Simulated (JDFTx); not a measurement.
A run of JDFTx 1.7.0 (patched build) is set up as follows.

The input AlBW.in:

```
include AlBW.lattice
coords-type Lattice
include AlBW.ionpos

ion-species pseudo/Al.upf
ion-species pseudo/B.upf
ion-species pseudo/W.upf
elec-cutoff 38 304
elec-ex-corr gga-PBE
kpoint-folding 4 4 4
elec-smearing Fermi 0.0018374661
elec-n-bands 27
electronic-SCF nIterations 100 energyDiffThreshold 1e-09
electronic-minimize nIterations 30 energyDiffThreshold 1e-7
converge-empty-states yes
forces-output-coords Cartesian

dump-name run.$VAR
dump End Ecomponents EigStats BandEigs Kpoints Forces Stress ElecDensity Dtot KEdensity
```

The input AlBW.lattice:

```
lattice \
    3.0250735803     3.0250735803     0.0000000000 \
  -13.1391712582    13.1391712582     0.0000000000 \
    0.0000000000     0.0000000000     5.8619304386
```

AlBW.ionpos

```
ion Al     0.6973065500     0.3032630300     0.2414325100 1
ion Al     0.3002233200     0.7004552600     0.7508049500 1
ion B      0.5429557400     0.4696366300     0.2569519600 1
ion B      0.4623673500     0.5364070100     0.7540897600 1
ion W      0.0764117300     0.8956959400     0.7614435700 1
ion W      0.9207353100     0.0945421300     0.2352772500 1
```

Potentials or basis: PseudoDojo-SR-PBE-0.4.1-standard with smoothed tails.

The run is started by

```console
$ jdftx -c 1 -i AlBW.in -o AlBW.out
```

**Question.** Predict the band gap on the k mesh.

**Answer.** None (metal or under the smearing width).

**Question.** Estimate the pressure.

**Answer.** 6.0 GPa.

**Question.** Estimate the Loewdin charges.

**Answer.** Al +0.06; B -0.44; W +0.47, +0.50 e.

**Question.** Estimate the largest force.

**Answer.** 1.084 eV/Å.

Forces in eV/Å, atoms in the order of the input:
```
Al  -0.163 -0.782  0.316
Al   0.041  0.100 -0.181
B   -0.353  0.624  0.048
B    0.153 -0.756 -0.454
W    0.671  0.264 -0.595
W   -0.349  0.550  0.866
```

Caveat: the k mesh is coarse (spacing up to 0.51 Å⁻¹), so the values aren't converged; the empty levels aren't tightly converged; forces of over 1 eV/Å show positions far from the minimum, so gaps and moduli don't describe the material at rest. The run has no spin-orbit coupling, so splittings on W are missing.

Run time: the PBE single point behind this (6 atoms in its input) took 14 min of wall time on one thread of Arm Neoverse V1. The host was shared, so the time is rough.
